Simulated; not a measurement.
# BaRh2As2 (I4/mmm): equation of state, part 4 of 4

Aim: the bulk modulus of BaRh2As2 (I4/mmm) from energies at several volumes around the relaxed one, with shape and atoms relaxed at each.

DFT r²SCAN, scalar-relativistic, plane waves, PAW. Earlier steps stand in the parts before.

## 5. At 1.040 of the relaxed volume

input.yaml

```yaml
crystal:
  lattice:
    - [-2.0485695678, 2.0485695678, 6.628000353]
    - [2.0485695678, -2.0485695678, 6.628000353]
    - [2.0485695678, 2.0485695678, -6.628000353]
  atoms:
    - { symbol: Ba, position: [0.0, 0.0, 0.0] }
    - { symbol: As, position: [0.3538140082, 0.3538140082, 0.0] }
    - { symbol: As, position: [0.6461859918, 0.6461859918, 0.0] }
    - { symbol: Rh, position: [0.75, 0.25, 0.5] }
    - { symbol: Rh, position: [0.25, 0.75, 0.5] }
basis:
  ecutwfc: 500
  ecutrho_ratio: 4
kpoints:
  mp_grid: { grid: [14, 14, 14] }
hamiltonian:
  xc: r2scan
scf:
  occupations: { method: gaussian, width: 0.05 }
output:
  forces: true
  stress: true
  eigenvalues: true
relax:
  f_tol: 0.01
  max_steps: 40
  cell: { stress_tol: 0.1, fix: [volume] }
```

Launch:

```bash
$ dft run input.yaml --threads 4 --pin off --max-ram 10240MiB --backend cpu --events-out ev --progress --plain --runs-dir out
```

The program printed:

```text
Warning: RAYON_NUM_THREADS=4 ignored (pool sized by the plan → 4); use --threads N
basis.fft_grid_basis auto: the FFT boxes are laid along the combinations [[1, 0, 1], [0, 1, 1], [0, 0, 1]] of the cell's own vectors, 4.097, 4.097 and 7.234 Å long. The dense box has 30×30×54 points. Along the cell's own vectors, as sized, it would have 54×54×54, 3.24 times as many. Of the 16 symmetry operations that the crystal satisfies within crystal.symmetry.tolerance (time reversal apart; of a slab, those that keep its plane) the dense box along the cell's own vectors carries 16, and the one as laid loses 12 of those. basis.fft_grid_basis: typed keeps the cell's own vectors: state it where this run's energies or levels are differenced outside the engine with another run's, or held beside a run that keeps those vectors.
Engine: dft, aarch64-unknown-linux-gnu
Pseudopotentials: kind: paw
Pseudopotential: Ba, paw, valence charge 10, recommended cutoff 500 eV (meta_gga), Ba.paw
Pseudopotential: As, paw, valence charge 15, recommended cutoff 500 eV (meta_gga), As.paw
Pseudopotential: Rh, paw, valence charge 17, recommended cutoff 500 eV (meta_gga), Rh.paw
Functional definition: r2SCAN
  parameter k0 = 0.174
  parameter k1 = 0.065
  parameter a1 = 4.9479
  exchange = r2scan_x(k0 = k0, k1 = k1, a1 = a1)
  correlation = r2scan_c
Crystal: 5 atoms, lattice volume = 111.261 Å³
Basis set: ecut = 500 eV, 2825 PW (Γ), FFT grids on a1+a3, a2+a3, a3, exchange–correlation on 120×120×216 points (64 copies of the dense FFT grid, shifted against one another)
Bands: 45, of which v1, the nominal top of the filled ones, is band 37 counted from 1 (36 counted from 0)
Symmetry: 16 space group operations
Space group: I4/mmm (ITA 139), of the structure as read, at distance tolerance 4.8e-5 Å
k-points: 244 of 2744
Non-local potential: Ba, projectors of the file, l = 0: 3, l = 1: 2, l = 2: 2, l = 3: 2
Non-local potential: As, projectors of the file, l = 0: 2, l = 1: 2, l = 2: 3, l = 3: 1
Non-local potential: Rh, projectors of the file, l = 0: 3, l = 1: 2, l = 2: 2, l = 3: 1
PAW form: soft (Blöchl's): semilocal exchange-correlation on the pseudo side does not see the compensation charge
PAW frozen core: Ba, regenerated for the run's functional (the file was generated under x = pbe(κ = 0.804, μ = 0.2195149727645171), c = pbe(β = 0.06672455060314922))
PAW frozen core: As, regenerated for the run's functional (the file was generated under x = pbe(κ = 0.804, μ = 0.2195149727645171), c = pbe(β = 0.06672455060314922))
PAW frozen core: Rh, regenerated for the run's functional (the file was generated under x = pbe(κ = 0.804, μ = 0.2195149727645171), c = pbe(β = 0.06672455060314922))
PAW one-centre angular grid: Ba, 302 points (default); XC on 160 Gauss nodes
PAW one-centre angular grid: As, 590 points (default); XC on 160 Gauss nodes
PAW one-centre angular grid: Rh, 590 points (default); XC on 160 Gauss nodes
Initial density: superposition of atomic densities (neutral atoms: chi_scale 0, normalization atom), corrected by the library's trained network
Initial wavefunctions: pseudopotential atomic-orbital guess
Functional: x = r2scan, c = r2scan; τ floored in thin density (d = 2e-4 eV/Å³)
SCF iter   1: F=—  HF=-28528.768402 eV  |F-HF|=—  |Δ(HF+E_count)|=         —  Δρ=6.50e-3  dr2=1.14e-1  dr2_τ=2.46e-2  ethr=1.77e-3  ⟨swp⟩=8.1  Hψ=46697  notcnv=0  defer=88
preconditioner: auto → Kerker (q_TF=auto, 2.549 Å⁻¹)  [metal: Δε(μ)=0.003 eV  Ē_g=8.975 eV  σ=0.050 eV  W_gap=0.03  n_scr=32 (ndim 8)  ℏωp=21.1 eV  f_vac=0.000  D(μ)=3.36/eV (n_scr^D=24)]
SCF iter   2: F=—  HF=-28528.823417 eV  |F-HF|=—  |Δ(HF+E_count)|=   5.50e-2  Δρ=4.19e-3  dr2=5.18e-2  dr2_τ=9.91e-4  ethr=1.55e-4  ⟨swp⟩=3.3  Hψ=23112  notcnv=0  defer=671
SCF iter   3: F=—  HF=-28528.815360 eV  |F-HF|=—  |Δ(HF+E_count)|=   8.06e-3  Δρ=1.55e-3  dr2=1.28e-2  dr2_τ=1.18e-4  ethr=7.00e-5  ⟨swp⟩=2.9  Hψ=14826  notcnv=0  defer=671
SCF iter   4: F=—  HF=-28528.812629 eV  |F-HF|=—  |Δ(HF+E_count)|=   2.73e-3  Δρ=8.23e-4  dr2=1.03e-3  dr2_τ=4.82e-5  ethr=1.73e-5  ⟨swp⟩=2.4  Hψ=16363  notcnv=0  defer=671
SCF iter   5: F=—  HF=-28528.812730 eV  |F-HF|=—  |Δ(HF+E_count)|=   1.01e-4  Δρ=4.53e-4  dr2=2.79e-4  dr2_τ=2.52e-5  ethr=1.40e-6  ⟨swp⟩=2.1  Hψ=15257  notcnv=0  defer=671
SCF iter   6: F=—  HF=-28528.812711 eV  |F-HF|=—  |Δ(HF+E_count)|=   1.96e-5  Δρ=1.70e-4  dr2=6.49e-5  dr2_τ=3.35e-6  ethr=3.78e-7  ⟨swp⟩=3.0  Hψ=19031  notcnv=0  defer=671
SCF iter   7: F=—  HF=-28528.812721 eV  |F-HF|=—  |Δ(HF+E_count)|=   9.97e-6  Δρ=5.46e-5  dr2=5.29e-6  dr2_τ=7.29e-8  ethr=8.77e-8  ⟨swp⟩=2.0  Hψ=14680  notcnv=0  defer=671
SCF iter   8: F=—  HF=-28528.812723 eV  |F-HF|=—  |Δ(HF+E_count)|=   2.17e-6  Δρ=1.39e-5  dr2=3.35e-7  dr2_τ=4.89e-9  ethr=7.15e-9  ⟨swp⟩=2.0  Hψ=17483  notcnv=0  defer=671
SCF iter   9: F=-28528.812723 eV  HF=-28528.812723 eV  |F-HF|=5.65e-9  |Δ(HF+E_count)|=   1.80e-7  Δρ=3.37e-6  dr2=1.72e-8  dr2_τ=4.12e-10  ethr=1.35e-10  ⟨swp⟩=11.6  Hψ=57335  notcnv=0
SCF 1 converged in 9 iterations: F = -28528.812723 eV  dr2 = 1.72e-8
relax step   1: F+E_penalty+E_count = -28528.81272305 eV  Δ(F+E_penalty+E_count) = +0.000e0 eV  max|allowed force component| = 2.246e-1 eV/Å  Δτ_max = 0.0000 Å  P = -3.484 GPa  Ω = 111.261 Å³  fix = [volume]  reactions: volume -3.484 GPa  (9 SCF iters, dr2 threshold 1.00e-7 eV, accepted)
Initial density: handed on by an earlier stage of this run
Initial wavefunctions: those handed on with the density
iter 1 solved again at ethr=1.16e-6 eV; its pass at ethr=3.10e-3 eV (dr2=8.60e-4 eV) is discarded
SCF iter   1: F=—  HF=-28528.813954 eV  |F-HF|=—  |Δ(HF+E_count)|=         —  Δρ=1.18e-3  dr2=6.96e-4  dr2_τ=2.75e-3  ethr=1.16e-6  ⟨swp⟩=3.0  Hψ=53808  notcnv=0
preconditioner: auto → Kerker (q_TF=auto, 2.549 Å⁻¹)  [metal: Δε(μ)=0.002 eV  Ē_g=8.938 eV  σ=0.050 eV  W_gap=0.03  n_scr=32 (ndim 8)  ℏωp=21.1 eV  f_vac=0.000  D(μ)=3.27/eV (n_scr^D=24)]
SCF iter   2: F=—  HF=-28528.816442 eV  |F-HF|=—  |Δ(HF+E_count)|=   2.49e-3  Δρ=6.86e-4  dr2=2.52e-4  dr2_τ=5.70e-6  ethr=9.41e-7  ⟨swp⟩=2.0  Hψ=19194  notcnv=0
SCF iter   3: F=—  HF=-28528.816468 eV  |F-HF|=—  |Δ(HF+E_count)|=   2.63e-5  Δρ=2.76e-4  dr2=1.30e-4  dr2_τ=1.14e-5  ethr=3.40e-7  ⟨swp⟩=2.0  Hψ=14644  notcnv=0
SCF iter   4: F=—  HF=-28528.816454 eV  |F-HF|=—  |Δ(HF+E_count)|=   1.39e-5  Δρ=7.03e-5  dr2=8.93e-6  dr2_τ=3.54e-7  ethr=1.76e-7  ⟨swp⟩=2.7  Hψ=17548  notcnv=0
SCF iter   5: F=—  HF=-28528.816455 eV  |F-HF|=—  |Δ(HF+E_count)|=   3.55e-7  Δρ=3.48e-5  dr2=1.86e-6  dr2_τ=3.46e-8  ethr=1.21e-8  ⟨swp⟩=2.0  Hψ=15881  notcnv=0
SCF iter   6: F=-28528.816455 eV  HF=-28528.816455 eV  |F-HF|=7.34e-9  |Δ(HF+E_count)|=   5.71e-8  Δρ=9.21e-6  dr2=1.51e-7  dr2_τ=1.81e-9  ethr=6.76e-10  ⟨swp⟩=6.9  Hψ=50450  notcnv=0
SCF 2 converged in 6 iterations: F = -28528.816455 eV  dr2 = 1.51e-7
relax step   2: F+E_penalty+E_count = -28528.81645475 eV  Δ(F+E_penalty+E_count) = -3.732e-3 eV  max|allowed force component| = 6.228e-2 eV/Å  Δτ_max = 0.0208 Å  P = -2.759 GPa  Ω = 111.261 Å³  fix = [volume]  reactions: volume -2.759 GPa  (6 SCF iters, dr2 threshold 5.00e-7 eV, accepted)
iter 1 solved again at ethr=4.28e-8 eV; its pass at ethr=3.10e-3 eV (dr2=3.16e-5 eV) is discarded
SCF iter   1: F=—  HF=-28528.816686 eV  |F-HF|=—  |Δ(HF+E_count)|=         —  Δρ=2.79e-4  dr2=3.18e-5  dr2_τ=7.23e-5  ethr=4.28e-8  ⟨swp⟩=2.6  Hψ=49210  notcnv=0
preconditioner: auto → Kerker (q_TF=auto, 2.549 Å⁻¹)  [metal: Δε(μ)=0.000 eV  Ē_g=8.930 eV  σ=0.050 eV  W_gap=0.00  n_scr=32 (ndim 8)  ℏωp=21.1 eV  f_vac=0.000  D(μ)=3.21/eV (n_scr^D=24)]
SCF iter   2: F=—  HF=-28528.816729 eV  |F-HF|=—  |Δ(HF+E_count)|=   4.38e-5  Δρ=1.63e-4  dr2=1.24e-5  dr2_τ=3.01e-7  ethr=4.28e-8  ⟨swp⟩=2.0  Hψ=15169  notcnv=0
SCF iter   3: F=—  HF=-28528.816730 eV  |F-HF|=—  |Δ(HF+E_count)|=   6.18e-7  Δρ=4.00e-5  dr2=2.18e-6  dr2_τ=1.60e-7  ethr=1.67e-8  ⟨swp⟩=2.0  Hψ=14655  notcnv=0
SCF iter   4: F=—  HF=-28528.816730 eV  |F-HF|=—  |Δ(HF+E_count)|=   1.97e-7  Δρ=1.27e-5  dr2=3.97e-7  dr2_τ=2.24e-8  ethr=2.95e-9  ⟨swp⟩=2.0  Hψ=19022  notcnv=0
SCF iter   5: F=-28528.816730 eV  HF=-28528.816730 eV  |F-HF|=6.71e-8  |Δ(HF+E_count)|=   4.81e-8  Δρ=7.23e-6  dr2=1.43e-7  dr2_τ=1.25e-9  ethr=3.28e-10  ⟨swp⟩=5.3  Hψ=42696  notcnv=0
SCF 3 converged in 5 iterations: F = -28528.816730 eV  dr2 = 1.43e-7
relax step   3: F+E_penalty+E_count = -28528.81672969 eV  Δ(F+E_penalty+E_count) = -2.749e-4 eV  max|allowed force component| = 1.034e-4 eV/Å  Δτ_max = 0.0043 Å  P = -2.904 GPa  Ω = 111.261 Å³  energy of the carried Pulay correction = +1.018e-17 eV  fix = [volume]  reactions: volume -2.904 GPa  (5 SCF iters, dr2 threshold 2.42e-7 eV, accepted)
Initial wavefunctions: pseudopotential atomic-orbital guess (no wavefunctions were taken with the density)
iter 1 solved again at ethr=2.34e-6 eV; its pass at ethr=3.10e-3 eV (dr2=1.73e-3 eV) is discarded
SCF iter   1: F=—  HF=-28528.816657 eV  |F-HF|=—  |Δ(HF+E_count)|=         —  Δρ=8.65e-5  dr2=4.21e-7  dr2_τ=2.66e-8  ethr=2.34e-6  ⟨swp⟩=3.0  Hψ=75654  notcnv=0
eigensolver tolerance schedule: the retry pair's looser diagonalisation over-reported the residual by 4113.35 of it (diagonalisation noise at an unbounded share of the residual, at the tolerance the schedule requests for it); recorded, not acted on — ethr = c·dr2/N_el stays at c = 1.0e-1
preconditioner: auto → Kerker (q_TF=auto, 2.549 Å⁻¹)  [metal: Δε(μ)=0.002 eV  Ē_g=8.931 eV  σ=0.050 eV  W_gap=0.02  n_scr=32 (ndim 8)  ℏωp=21.1 eV  f_vac=0.000  D(μ)=3.21/eV (n_scr^D=24)]
SCF iter   2: F=—  HF=-28528.816708 eV  |F-HF|=—  |Δ(HF+E_count)|=   5.15e-5  Δρ=4.39e-5  dr2=1.18e-7  dr2_τ=6.65e-7  ethr=5.69e-10  ⟨swp⟩=2.8  Hψ=24120  notcnv=0
SCF iter   3: F=—  HF=-28528.816726 eV  |F-HF|=—  |Δ(HF+E_count)|=   1.79e-5  Δρ=3.19e-6  dr2=3.75e-8  dr2_τ=2.20e-9  ethr=1.60e-10  ⟨swp⟩=2.0  Hψ=15646  notcnv=0
SCF iter   4: F=—  HF=-28528.816726 eV  |F-HF|=—  |Δ(HF+E_count)|=   5.60e-8  Δρ=3.08e-6  dr2=9.05e-9  dr2_τ=2.95e-9  ethr=5.07e-11  ⟨swp⟩=2.0  Hψ=13565  notcnv=0
SCF iter   5: F=—  HF=-28528.816726 eV  |F-HF|=—  |Δ(HF+E_count)|=   5.90e-8  Δρ=1.26e-6  dr2=2.47e-9  dr2_τ=4.88e-10  ethr=1.22e-11  ⟨swp⟩=2.0  Hψ=15097  notcnv=0
SCF iter   6: F=-28528.816726 eV  HF=-28528.816726 eV  |F-HF|=6.55e-11  |Δ(HF+E_count)|=   9.94e-9  Δρ=2.28e-7  dr2=4.24e-11  dr2_τ=2.45e-12  ethr=1.00e-12  ⟨swp⟩=4.1  Hψ=48194  notcnv=0
SCF 4 converged in 6 iterations: F = -28528.816726 eV  dr2 = 4.24e-11
relax step   4: F+E_penalty+E_count = -28528.81672629 eV  Δ(F+E_penalty+E_count) = +3.402e-6 eV  max|allowed force component| = 8.202e-5 eV/Å  Δτ_max = 0.0000 Å  P = -2.903 GPa  Ω = 111.261 Å³  fix = [volume]  reactions: volume -2.903 GPa  stress off target by 1.37e-2 GPa on what of the cell is left free  SCF on the basis re-selected at this cell (its energy is not comparable with the rows above)  (6 SCF iters)
basis re-selected at this cell: Δ(F+E_penalty+E_count) = +3.402e-6 eV, ΔP = +0.000 GPa vs the last step (what re-selecting the basis moved, of the pressure what is left beyond the Pulay correction that the steps carried, after the strain that the cell walked since its last selection, with what the two solves' SCF thresholds leave and, on support functions, any second-order correction that the steps lacked; it is no measure of the basis error at this ecutwfc). This SCF's stress stands 1.37e-2 GPa from its target on what of the cell is left free (relax.cell.stress_tol is 1.00e-1 GPa) and its largest allowed force component is 8.20e-5 eV/Å (relax.f_tol is 1.00e-2 eV/Å): within both
SCF converged after 6 iterations
Free energy (F): -28528.816726 eV
Harris-Foulkes:  -28528.816726 eV  (|F-HF|=6.55e-11)
Internal energy: -28528.812710 eV  (E = F + TS)
E sigma→0 (E₀):  -28528.814718 eV
Entropy (-TS):   -0.004016 eV (-0.803 meV/atom)
Fermi energy:    13.353899 eV
--- Per-component energies (eV) ---
  E_band       = -936.151859
  E_kinetic    = 1524.551543
  E_local      = -10650.427236  (includes V_loc(G=0)·N_el)
  E_nonlocal   = -569.404003
  E_hartree    = 4898.886429
  E_xc         = -739.885701
  E_vxc        = -946.313670  (∫ρ·V_xc dr)
  E_paw        = -16159.553321  (= ΣΔE_a)
  E_vpaw       = -151.374905  (= ΣTr[D̂ρ^β])
  E_aug_tail   = 0.001224  (compensation charges beyond the density's cutoff)
  E_vtau       = 59.042606  (kinetic-family band-sum trace: ∫τ·v_τ [+ j·A + Jᵃ·Aᵃ] dr)
  E_ewald      = -6829.397326
  E_core_change = -3.584318  (= ΣΔE_core)
  E_smearing   = -0.004016  (= −TS)
  E_closure    = -0.000000  (closes the sum)
  Σ components = -28528.816726   (vs F -28528.816726, Δ=0.00e0)
--- Forces (eV/Å), atoms counted from 1 ---
  atom   1  Ba    -0.00000000    -0.00000000    -0.00000000
  atom   2  As    -0.00000000     0.00000000     0.00008202
  atom   3  As     0.00000000     0.00000000    -0.00008202
  atom   4  Rh     0.00000000     0.00000000     0.00000000
  atom   5  Rh    -0.00000000     0.00000000    -0.00000000
  max |Σ_I F_I| component: 1.08e-19 eV/Å
--- Stress (GPa, compression-positive) ---
       -2.910340       0.000000      -0.000000
        0.000000      -2.910340       0.000000
       -0.000000      -0.000000      -2.889802
  P = ⅓ Tr σ = -2.9035 GPa (-29.035 kbar)
--- Band table (eV; the first three rows and the last of 244) ---
  k-point 0: bands = ["-67.8137", "-67.7803", "-35.0629", "-35.0629", "-34.8782", "-34.8782", "-34.8530", "-34.8098", "-23.5083", "-23.5039", "-23.4978", "-23.4968", "-23.4944", "-23.4944", "-23.4925", "-23.4925", "-23.4783", "-23.4768", "-16.1568", "-1.1603", "-0.7929", "-0.7929", "0.3111", "1.6281", "7.1811", "8.0307", "8.0653", "8.0653", "8.5962", "9.7538", "9.7538", "11.0683", "11.1554", "11.8885", "12.4466", "12.4466", "13.1588", "13.7351", "15.2546", "15.5808", "15.5808", "15.5950", "16.9244", "18.1984", "18.2638"]
  k-point 1: bands = ["-67.8129", "-67.7812", "-35.0642", "-35.0530", "-34.8887", "-34.8773", "-34.8519", "-34.8108", "-23.5081", "-23.5040", "-23.4978", "-23.4968", "-23.4946", "-23.4944", "-23.4927", "-23.4926", "-23.4782", "-23.4768", "-16.1523", "-1.1378", "-0.8663", "-0.8188", "0.4193", "1.6137", "7.2862", "7.9628", "8.0744", "8.1246", "8.6908", "9.6126", "9.7667", "11.0399", "11.1791", "11.7944", "12.1844", "12.2980", "13.2771", "13.7329", "14.9161", "15.3039", "15.6859", "16.0930", "17.0576", "17.8532", "18.3042"]
  k-point 2: bands = ["-67.8105", "-67.7834", "-35.0676", "-35.0251", "-34.9181", "-34.8748", "-34.8487", "-34.8137", "-23.5077", "-23.5041", "-23.4978", "-23.4969", "-23.4950", "-23.4945", "-23.4933", "-23.4930", "-23.4781", "-23.4768", "-16.1398", "-1.0768", "-1.0167", "-0.8903", "0.6687", "1.5785", "7.5032", "7.8100", "8.2187", "8.2957", "8.9232", "9.2109", "9.7657", "10.9669", "11.1920", "11.5545", "11.7060", "11.9568", "13.4166", "13.6988", "14.3091", "15.2569", "15.9732", "16.3627", "17.3296", "17.5263", "18.1299"]
  k-point 243: bands = ["-67.8137", "-67.7803", "-35.0629", "-35.0629", "-34.8782", "-34.8782", "-34.8530", "-34.8098", "-23.5083", "-23.5039", "-23.4978", "-23.4968", "-23.4942", "-23.4942", "-23.4927", "-23.4927", "-23.4777", "-23.4774", "-16.1564", "-1.3215", "-0.7911", "-0.7911", "0.9343", "1.1648", "7.2553", "7.9103", "7.9789", "7.9789", "8.5970", "9.8049", "9.8049", "10.9153", "11.8906", "12.2888", "12.4716", "12.7161", "12.7161", "13.1588", "14.2851", "15.3433", "15.3433", "16.9056", "17.7822", "17.8425", "18.1330"]
--- Relaxed structure (3 steps of the walk, 3 accepted, 1 SCFs on fresh bases) ---
  F+E_penalty+E_count = -28528.81672629 eV   max|allowed force component| = 8.202e-5 eV/Å   (the final SCF, on the basis selected at the relaxed cell)
  cell:  # Å, volume = 111.2613 Å³
    - [-2.0450955995921785, 2.0450955995921785, 6.650537215323723]
    - [2.0450955995921785, -2.0450955995921785, 6.650537215323723]
    - [2.0450955995921785, 2.0450955995921785, -6.650537215323723]
  atoms:
    - { symbol: Ba, position: [-3.9258978204300216e-20, -3.925897820430022e-20, -8.97901437705188e-36] }
    - { symbol: As, position: [0.35257259652033457, 0.35257259652033457, -1.0145000906587248e-36] }
    - { symbol: As, position: [0.6474274034796658, 0.6474274034796658, -4.503278682969271e-36] }
    - { symbol: Rh, position: [0.7500000000000002, 0.25, 0.5000000000000001] }
    - { symbol: Rh, position: [0.25, 0.7500000000000002, 0.5000000000000001] }
```

Wall time 2.7 min (4 threads of Arm Neoverse V1, shared host); peak memory 1.4 GiB.

Relaxation path:

| step | energy from step 1 (meV/atom) | largest force component (eV/Å) | pressure (GPa) | volume (Å³/atom) |
| --- | --- | --- | --- | --- |
| 1 | 0.0 | 0.225 | -3.48 | 22.252 |
| 2 | -0.7 | 0.062 | -2.76 | 22.252 |
| 3 | -0.8 | 0.000 | -2.90 | 22.252 |
| 4 | -0.8 | 0.000 | -2.90 | 22.252 |

Step 1 is the start. Step 4 repeats the geometry before it on a plane-wave basis chosen anew for the final cell, which leaves the energy as it was. The run keeps the 16 symmetry operations that it found, so it can't reach a distortion that breaks them.

Read off: volume 22.252 Å³/atom, pressure -2.90 GPa, no gap.

## 6. Energy and pressure against volume

Energies have the smearing extrapolated to zero and count from the lowest point.

| volume (Å³/atom) | energy (meV/atom) | pressure (GPa) | gap (eV) |
| --- | --- | --- | --- |
| 20.541 | 9.21 | 3.62 | metal |
| 20.968 | 2.20 | 1.70 | metal |
| 21.396 | 0.00 | -0.01 | metal |
| 21.824 | 2.11 | -1.54 | metal |
| 22.252 | 8.07 | -2.90 | metal |

volume (Å³/atom), energy (meV/atom) and a bar:
```
    20.54        9.2 ##############################
    20.97        2.2 #######
    21.40        0.0 
    21.82        2.1 #######
    22.25        8.1 ##########################
```

## 7. Outcome

What follows sums up all 4 parts.

```
          quantity           value
                V0  21.393 Å³/atom
                B0          81 GPa
               B0′             4.5
scatter of the fit  0.001 meV/atom
```

In words: A third-order Birch–Murnaghan fit puts the minimum at 21.39 Å³/atom with a bulk modulus of 81 GPa. One per cent of compression takes about 0.81 GPa. These are values at 0 K without zero-point motion.
